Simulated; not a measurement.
# AsH+ (quartet): correlated methods under varied settings at distance As1–H2 = 5.569 Å

Aim: run AsH+ (quartet) at one geometry under a spread of methods and options, and see what each costs and gives.

Program: an electronic-structure code, Gaussian basis. Level of theory: the settings change from run to run. These are calculated values, not measurements.

26 further runs of the same task are left out: 1 for a mislabelled method, 21 that didn't finish, 4 set aside as unsound or not needed.

**1. The system**

The geometry derives from a PBE0/def2-TZVP stationary point (not a proven minimum). One bond is set to the value named and the two fragments are kept rigid. No spin-orbit coupling is included. The filled d shell of As may be among the frozen orbitals whatever the setting's name suggests; the logs give the count.

2 atoms, charge 1, spin multiplicity 4.

Atoms are counted from 1 here; the program's logs count them from 0.

No contacts short enough for the rule that draws bonds.

**2. BCCD on UHF/def2-TZVP**

The input, in.yaml:

```yaml
crystal:
  periodic: [false, false, false]
  atoms:
    - {symbol: As, position_ang: [0.000000, 0.000000, 0.000000]}
    - {symbol: H, position_ang: [0.000000, 0.000000, 5.569000]}
basis:
  gaussian: {orbitals: def2-TZVP}
total_charge: 1
magnetization: {spin_polarized: true, initial_magnetization: 3}
correlation: {method: bccd, electrons: outside_noble_gas}
accuracy: high
scf: {lower_state_search: off}
```

Run with:

```
$ dft run in.yaml --threads 1 --pin off --events-out ev --progress --plain --max-ram 2393MiB
```

The program printed (excerpt; [...] marks lines left out):

```text
Functional definition: HF
  name "HF"
  cite "Fock, Z. Phys. 61, 126 (1930) doi:10.1007/BF01340294"
  parent pbe
[...]
546 factors; integrals over basis functions are off by at most 5.2e-9 eV
[...]
mean field -60799.67193495 eV, -2234.3467321115 hartree, gradient 3.2e-8 eV, S^2 3.759436; 0 other end points of the search recorded, 0 dependent functions left out
14 core orbitals not correlated: weight in the atoms' cores, before any rotation towards them, 1.000 or more for the frozen orbitals, at most 0.000 for the correlated occupied ones
reference -60799.67193495 eV, -2234.3467321115 hartree; 4, 1 occupied and 36, 39 virtual orbitals, 546 factors
second order -1.47641963 eV of doubles, -0.00000000 eV of singles
cycle   1  -1.77821513 eV  change   -3.0e-1 eV  update   4.4e-2
[...]
cycle  15  -1.89744182 eV  change  -5.1e-11 eV  update  3.7e-10
Total energy: -60801.56937677 eV, -2234.4164618123 hartree
Checks for a lower state left out: stability, starts, cluster_reference, orbital_swaps, neighbouring_geometries, increment
```

Run time: 1.2 s. Hardware: 1 thread of Intel Xeon 6975P-C, shared host.

From the report: ⟨S²⟩ of the determinant 3.759 (pure quartet: 3.75); correlation -1.8974 eV; largest double amplitude 0.10.

**3. BCCD(T) on UHF/6-31G***

The input, in.yaml:

```yaml
crystal:
  periodic: [false, false, false]
  atoms:
    - {symbol: As, position_ang: [0.000000, 0.000000, 0.000000]}
    - {symbol: H, position_ang: [0.000000, 0.000000, 5.569000]}
basis:
  gaussian: {orbitals: "6-31G*"}
total_charge: 1
magnetization: {spin_polarized: true, initial_magnetization: 3}
correlation: {method: bccd_t, electrons: valence}
scf: {lower_state_search: light}
```

The command is unchanged.

The program printed (excerpt; [...] marks lines left out):

```text
Functional definition: HF
  name "HF"
  cite "Fock, Z. Phys. 61, 126 (1930) doi:10.1007/BF01340294"
  parent pbe
[...]
363 factors; integrals over basis functions are off by at most 7.5e-5 eV
[...]
mean field -60791.75192254 eV, -2234.0556770238 hartree, gradient 3.6e-10 eV, S^2 3.758262; 9 other end points of the search recorded, 0 dependent functions left out
determinant -60791.75192254 eV, -2234.0556770238 hartree, with singles and doubles -60797.36576559 eV, -2234.2619819509 hartree
determinant -60791.75181102 eV, -2234.0556729256 hartree, with singles and doubles -60797.36565104 eV, -2234.2619777411 hartree
determinant -60791.75192254 eV, -2234.0556770238 hartree, with singles and doubles -60797.36555437 eV, -2234.2619741885 hartree
determinant -60791.75181102 eV, -2234.0556729256 hartree, with singles and doubles -60797.36543984 eV, -2234.2619699799 hartree
9 core orbitals not correlated: weight in the atoms' cores, before any rotation towards them, 1.000 or more for the frozen orbitals, at most 0.000 for the correlated occupied ones
reference -60791.75192254 eV, -2234.0556770238 hartree; 9, 6 occupied and 19, 22 virtual orbitals, 363 factors
second order -5.51791939 eV of doubles, -0.00000000 eV of singles
cycle   1  -5.60596419 eV  change    7.7e-3 eV  update   2.3e-3
[...]
cycle   5  -5.60377726 eV  change    6.8e-7 eV  update   5.0e-6
perturbative correction -0.08041058 eV, -0.0029550342 hartree
Total energy: -60797.43611037 eV, -2234.2645670739 hartree
```

It took 3.4 s on 1 thread of Intel Xeon 6975P-C, shared host.

From the report: ⟨S²⟩ of the determinant 3.758 (pure quartet: 3.75); correlation -5.6842 eV; largest double amplitude 0.10.

**4. CASCI(5,8)/6-31G**

The input, in.yaml:

```yaml
crystal:
  periodic: [false, false, false]
  atoms:
    - {symbol: As, position_ang: [0.000000, 0.000000, 0.000000]}
    - {symbol: H, position_ang: [0.000000, 0.000000, 5.569000]}
basis:
  gaussian: {orbitals: 6-31G}
total_charge: 1
magnetization: {spin_polarized: false, initial_magnetization: 3}
correlation: {active_space: {window: {electrons: 5, orbitals: 8}, fixed_orbitals: true}}
accuracy: high
scf: {lower_state_search: off}
```

The command is unchanged.

The program printed (excerpt; [...] marks lines left out):

```text
Functional definition: HF
  name "HF"
  cite "Fock, Z. Phys. 61, 126 (1930) doi:10.1007/BF01340294"
  parent pbe
[...]
409 factors; integrals over basis functions are off by at most 3.9e-9 eV
[...]
mean field -60790.51283628 eV, -2234.0101414437 hartree, gradient 3.8e-9 eV, S^2 3.750000; 0 other end points of the search recorded, 0 dependent functions left out
reference -60790.51283628 eV, -2234.0101414437 hartree; 18, 15 occupied and 13, 16 virtual orbitals, 409 factors
state -60790.87408762 eV, -2234.0234171856 hartree
Total energy: -60790.87408762 eV, -2234.0234171856 hartree
Checks for a lower state left out: stability, starts, cluster_reference, orbital_swaps, neighbouring_geometries, increment
```

Run time: 0.36 s. Hardware: 1 thread of Intel Xeon 6975P-C, shared host.

From the report: 150 determinants; active occupations 1.98, 1.00, 1.00, 1.00, 0.02, 0.00, 0.00, 0.00.

**5. BCCD(T) on ROHF/cc-pVDZ**

The input, in.yaml:

```yaml
crystal:
  periodic: [false, false, false]
  atoms:
    - {symbol: As, position_ang: [0.000000, 0.000000, 0.000000]}
    - {symbol: H, position_ang: [0.000000, 0.000000, 5.569000]}
basis:
  gaussian: {orbitals: cc-pVDZ}
total_charge: 1
magnetization: {spin_polarized: false, initial_magnetization: 3}
correlation: {method: bccd_t, electrons: valence}
accuracy: high
```

The command is unchanged.

The program printed (excerpt; [...] marks lines left out):

```text
Functional definition: HF
  name "HF"
  cite "Fock, Z. Phys. 61, 126 (1930) doi:10.1007/BF01340294"
  parent pbe
[...]
504 factors; integrals over basis functions are off by at most 1.1e-8 eV
[...]
mean field -60798.79851218 eV, -2234.3146344168 hartree, gradient 1.5e-8 eV, S^2 3.750000; 9 other end points of the search recorded, 0 dependent functions left out
[...]
determinant -60798.79851218 eV, -2234.3146344168 hartree, with singles and doubles -60800.88321389 eV, -2234.3912457916 hartree
determinant -60798.79827399 eV, -2234.3146256636 hartree, with singles and doubles -60800.88298801 eV, -2234.3912374908 hartree
determinant -60798.79851218 eV, -2234.3146344168 hartree, with singles and doubles -60800.88315983 eV, -2234.3912438048 hartree
determinant -60798.79827399 eV, -2234.3146256636 hartree, with singles and doubles -60800.88293403 eV, -2234.3912355068 hartree
9 core orbitals not correlated: weight in the atoms' cores, before any rotation towards them, 1.000 or more for the frozen orbitals, at most 0.000 for the correlated occupied ones
reference -60798.79851218 eV, -2234.3146344168 hartree; 9, 6 occupied and 14, 17 virtual orbitals, 504 factors
second order -1.55478199 eV of doubles, -0.07167411 eV of singles
cycle   1  -2.08559596 eV  change   -9.5e-4 eV  update   1.0e-3
[...]
cycle  14  -2.08469975 eV  change    1.4e-9 eV  update   1.4e-9
perturbative correction -0.03491427 eV, -0.0012830758 hartree
Total energy: -60800.91812620 eV, -2234.3925287952 hartree
```

Run time: 3.6 s. Hardware: 1 thread of Intel Xeon 6975P-C, shared host.

From the report: correlation -2.1196 eV; largest double amplitude 0.10.

**6. CASCI(5,6)/cc-pVDZ**

in.yaml: that of step 5 with these lines changed.

```diff
@@ -9,3 +9,4 @@
 magnetization: {spin_polarized: false, initial_magnetization: 3}
-correlation: {method: bccd_t, electrons: valence}
+correlation: {active_space: {window: {electrons: 5, orbitals: 6}, fixed_orbitals: true, states: [{multiplicity: 4, weights: [1, 1, 0.5]}, {multiplicity: 6, weights: [1]}]}}
 accuracy: high
+output: {forces: true}
```

Same command.

The program printed (excerpt; [...] marks lines left out):

```text
Functional definition: HF
  name "HF"
  cite "Fock, Z. Phys. 61, 126 (1930) doi:10.1007/BF01340294"
  parent pbe
[...]
504 factors; integrals over basis functions are off by at most 1.1e-8 eV
[...]
mean field -60798.79851218 eV, -2234.3146344168 hartree, gradient 1.5e-8 eV, S^2 3.750000; 8 other end points of the search recorded, 0 dependent functions left out
reference -60798.79851218 eV, -2234.3146344168 hartree; 18, 15 occupied and 14, 17 virtual orbitals, 504 factors
state -60799.04383920 eV, -2234.3236500184 hartree
state -60798.85788484 eV, -2234.3168163220 hartree
state -60798.85788484 eV, -2234.3168163220 hartree
state -60793.81660299 eV, -2234.1315526311 hartree
[...]
Total energy: -60797.47064842 eV, -2234.2658363236 hartree
Atom 0 at     0.000000     0.000000     0.000000 Å, force    -0.000000    -0.000000     0.000776 eV/Å
Atom 1 at     0.000000     0.000000     5.569000 Å, force    -0.000000    -0.000000    -0.000776 eV/Å
Dipole moment:     0.000000     0.000000    -0.160583 e Å
```

It took 1.7 s on 1 thread of Intel Xeon 6975P-C, shared host.

From the report: 32 determinants; active occupations (of the averaged states) 1.70, 1.00, 0.86, 0.72, 0.72, 0.00.

**7. HF/6-31G**

The input, in.yaml:

```yaml
crystal:
  periodic: [false, false, false]
  atoms:
    - {symbol: As, position_ang: [0.000000, 0.000000, 0.000000]}
    - {symbol: H, position_ang: [0.000000, 0.000000, 5.569000]}
basis:
  gaussian: {orbitals: 6-31G}
total_charge: 1
magnetization: {spin_polarized: false, initial_magnetization: 3}
hamiltonian: {xc: hf}
accuracy: high
output: {orbitals: {seedname: orbitals}}
```

Same command.

The program printed:

```text
Functional definition: HF
  name "HF"
  cite "Fock, Z. Phys. 61, 126 (1930) doi:10.1007/BF01340294"
  parent pbe
  exchange = exact_x
  correlation = 0
409 factors; integrals over basis functions are off by at most 3.9e-9 eV
mean field evaluation 1: about -60786.2179 eV, gradient 1.0e1 eV
mean field evaluation 2: about -60786.2280 eV, gradient 1.0e1 eV
mean field evaluation 4: about -60790.3602 eV, gradient 4.7e0 eV
mean field evaluation 8: about -60790.5112 eV, gradient 1.0e0 eV
mean field evaluation 16: about -60790.5128 eV, gradient 8.2e-7 eV
mean field evaluation 32: about -60790.5129 eV, gradient 8.3e-4 eV
mean field evaluation 64: about -60790.5150 eV, gradient 1.5e0 eV
mean field evaluation 96: about -60790.5128 eV, gradient 1.0e-3 eV
mean field -60790.51295179 eV, -2234.0101456888 hartree, gradient 6.8e-8 eV, S^2 3.750000; 5 other end points of the search recorded, 0 dependent functions left out
reference -60790.51295179 eV, -2234.0101456888 hartree; 18, 15 occupied and 13, 16 virtual orbitals, 409 factors
Total energy: -60790.51295179 eV, -2234.0101456888 hartree
```

Wall time 0.75 s (1 thread of Intel Xeon 6975P-C, shared host).

**8. MP2 on ROHF/cc-pVTZ**

The input, in.yaml:

```yaml
crystal:
  periodic: [false, false, false]
  atoms:
    - {symbol: As, position_ang: [0.000000, 0.000000, 0.000000]}
    - {symbol: H, position_ang: [0.000000, 0.000000, 5.569000]}
basis:
  gaussian: {orbitals: cc-pVTZ}
total_charge: 1
magnetization: {spin_polarized: false, initial_magnetization: 3}
correlation: {method: mp2, electrons: valence}
accuracy: high
```

Same command.

The program printed (excerpt; [...] marks lines left out):

```text
Functional definition: HF
  name "HF"
  cite "Fock, Z. Phys. 61, 126 (1930) doi:10.1007/BF01340294"
  parent pbe
[...]
544 factors; integrals over basis functions are off by at most 5.4e-9 eV
[...]
mean field -60800.73076990 eV, -2234.3856435785 hartree, gradient 2.0e-10 eV, S^2 3.750000; 9 other end points of the search recorded, 0 dependent functions left out
[...]
9 core orbitals not correlated: weight in the atoms' cores, before any rotation towards them, 1.000 or more for the frozen orbitals, at most 0.000 for the correlated occupied ones
reference -60800.73076990 eV, -2234.3856435785 hartree; 9, 6 occupied and 39, 42 virtual orbitals, 544 factors
second order -3.22010468 eV of doubles, -0.07868656 eV of singles
Total energy: -60804.02956114 eV, -2234.5068719205 hartree
```

Wall time 4.9 s (1 thread of Intel Xeon 6975P-C, shared host).

**9. HF/def2-mTZVP**

The input, in.yaml:

```yaml
crystal:
  periodic: [false, false, false]
  atoms:
    - {symbol: As, position_ang: [0.000000, 0.000000, 0.000000]}
    - {symbol: H, position_ang: [0.000000, 0.000000, 5.569000]}
basis:
  gaussian: {orbitals: def2-mTZVP}
total_charge: 1
magnetization: {spin_polarized: true, initial_magnetization: 3}
hamiltonian: {xc: hf}
accuracy: high
scf: {lower_state_search: off}
output: {forces: true, orbitals: {seedname: orbitals}}
```

Launched as before.

The program printed (excerpt; [...] marks lines left out):

```text
Functional definition: HF
  name "HF"
  cite "Fock, Z. Phys. 61, 126 (1930) doi:10.1007/BF01340294"
  parent pbe
[...]
500 factors; integrals over basis functions are off by at most 4.8e-9 eV
[...]
mean field -60799.63691168 eV, -2234.3454450303 hartree, gradient 5.1e-8 eV, S^2 3.757726; 0 other end points of the search recorded, 0 dependent functions left out
[...]
reference -60799.63691168 eV, -2234.3454450303 hartree; 18, 15 occupied and 21, 24 virtual orbitals, 500 factors
Total energy: -60799.63691168 eV, -2234.3454450303 hartree
Atom 0 at     0.000000     0.000000     0.000000 Å, force     0.000000     0.000000     0.000004 eV/Å
Atom 1 at     0.000000     0.000000     5.569000 Å, force     0.000000    -0.000000    -0.000004 eV/Å
Dipole moment:    -0.000000     0.000000    -0.163718 e Å
Checks for a lower state left out: stability, starts, cluster_reference, orbital_swaps, neighbouring_geometries, increment
```

Wall time 0.57 s (1 thread of Intel Xeon 6975P-C, shared host).

From the report: ⟨S²⟩ of the determinant 3.758 (pure quartet: 3.75).

**10. MP2 on UHF/cc-pVTZ**

The input, in.yaml:

```yaml
crystal:
  periodic: [false, false, false]
  atoms:
    - {symbol: As, position_ang: [0.000000, 0.000000, 0.000000]}
    - {symbol: H, position_ang: [0.000000, 0.000000, 5.569000]}
basis:
  gaussian: {orbitals: cc-pVTZ}
total_charge: 1
magnetization: {spin_polarized: true, initial_magnetization: 3}
correlation: {method: mp2, electrons: outside_noble_gas}
output: {forces: true}
```

Same command.

The program printed (excerpt; [...] marks lines left out):

```text
Functional definition: HF
  name "HF"
  cite "Fock, Z. Phys. 61, 126 (1930) doi:10.1007/BF01340294"
  parent pbe
[...]
349 factors; integrals over basis functions are off by at most 2.3e-4 eV
[...]
mean field -60800.85026525 eV, -2234.3900349514 hartree, gradient 3.0e-11 eV, S^2 3.759576; 11 other end points of the search recorded, 0 dependent functions left out
14 core orbitals not correlated: weight in the atoms' cores, before any rotation towards them, 1.000 or more for the frozen orbitals, at most 0.000 for the correlated occupied ones
reference -60800.85026525 eV, -2234.3900349514 hartree; 4, 1 occupied and 39, 42 virtual orbitals, 349 factors
second order -1.46992804 eV of doubles, -0.00000000 eV of singles
[...]
Total energy: -60802.32019328 eV, -2234.4440538103 hartree
Atom 0 at     0.000000     0.000000     0.000000 Å, force     0.000000     0.000000     0.002726 eV/Å
Atom 1 at     0.000000     0.000000     5.569000 Å, force    -0.000000    -0.000000    -0.002726 eV/Å
Dipole moment:     0.000000     0.000000    -0.153482 e Å
```

It took 3.2 s on 1 thread of Intel Xeon 6975P-C, shared host.

From the report: ⟨S²⟩ of the determinant 3.760 (pure quartet: 3.75).

**11. The runs in one table**

Where basis and cores are those of an earlier FCI/cc-pVTZ run (-60802.7956 eV), and the state is the same kind, the miss against it is given.

```csv
level,correlated,functions,energy (eV),from FCI (meV),time
BCCD on UHF/def2-TZVP,outside noble gas,54,-60801.5694,,1.2 s
BCCD(T) on UHF/6-31G*,valence,37,-60797.4361,,3.4 s
"CASCI(5,8)/6-31G",,31,-60790.8741,,0.36 s
BCCD(T) on ROHF/cc-pVDZ,valence,32,-60800.9181,,3.6 s
"CASCI(5,6)/cc-pVDZ (mean of several states)",,32,-60797.4706,,1.7 s
HF/6-31G,,31,-60790.5130,,0.75 s
MP2 on ROHF/cc-pVTZ,valence,57,-60804.0296,,4.9 s
HF/def2-mTZVP,,39,-60799.6369,,0.57 s
MP2 on UHF/cc-pVTZ,outside noble gas,57,-60802.3202,475.5,3.2 s
```

**12. Results**

```
quantity                       value
    runs                           9
quickest    CASCI(5,8)/6-31G, 0.36 s
 slowest  MP2 on ROHF/cc-pVTZ, 4.9 s
```

Total energies in different bases, with other cores or another treatment of relativity can't be set against each other. MP2 on ROHF/cc-pVTZ took 14 times as long as CASCI(5,8)/6-31G; the jobs differ in more than the method.
